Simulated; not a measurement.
## TaRh3 under changes of volume

One of the cells (14.378 Å³/atom); the others are scaled copies at fixed shape and fractional positions:

```xyz
4
Lattice="3.8600 0.0000 0.0000 0.0000 3.8600 0.0000 0.0000 0.0000 3.8600" Properties=species:S:1:pos:R:3 pbc="T T T"
Ta    0.0000    0.0000    0.0000
Rh    1.9300    1.9300    0.0000
Rh    1.9300    0.0000    1.9300
Rh    0.0000    1.9300    1.9300
```

* Program: an electronic-structure code
* Functional: r2SCAN
* Potentials or basis: built-in PAW
* Cutoff: 500 eV (not typed: the program's choice for these potentials)
* k mesh: 7 × 7 × 7
* Occupations: fermi-dirac, width 0.05 eV
* Spin: no spin polarisation

| volume (Å³/atom) | energy over the lowest point (meV/atom) | pressure (GPa) |
| --- | --- | --- |
| 13.515 | ? | ? |
| 13.803 | 25.43 | 13.9 |
| 14.091 | 6.87 | 7.0 |
| 14.378 | 0.00 | 0.9 |
| 14.666 | 3.53 | -4.6 |
| 14.953 | 16.33 | -9.5 |
| 15.241 | 37.38 | -13.8 |

Question: What does the run at 13.515 Å³/atom give?

Answer: Energy over the lowest point 57.10 meV/atom; pressure 21.6 GPa.

Worked out: A Birch-Murnaghan fit of order 3 (a polynomial in V^(-2/3)) to the other rows has its minimum at 14.42 Å³/atom with B0 = V·E''(V) = 285 GPa and B' = 4.8. It gives 57.18 meV/atom at 13.515 Å³/atom, against the run's 57.10, and -dE/dV = 21.6 GPa, against 21.6.

Energies are extrapolated to zero smearing.

Caveats: the PAW data sets come from PBE, with cores solved anew for the run's functional, which leaves a small shift of forces and pressure.

Cost: 7 timed runs behind this (r2SCAN single point; inputs of 4 atoms) took 3 to 4.3 s of wall time each (median 3.4 s), on 2 threads of Arm Neoverse V2. Launch command: `dft run input.yaml --threads 2 --pin off --max-ram 5632MiB --backend cpu --events-out ev --progress --plain --runs-dir out`. The hosts were shared, and the program was a development build.
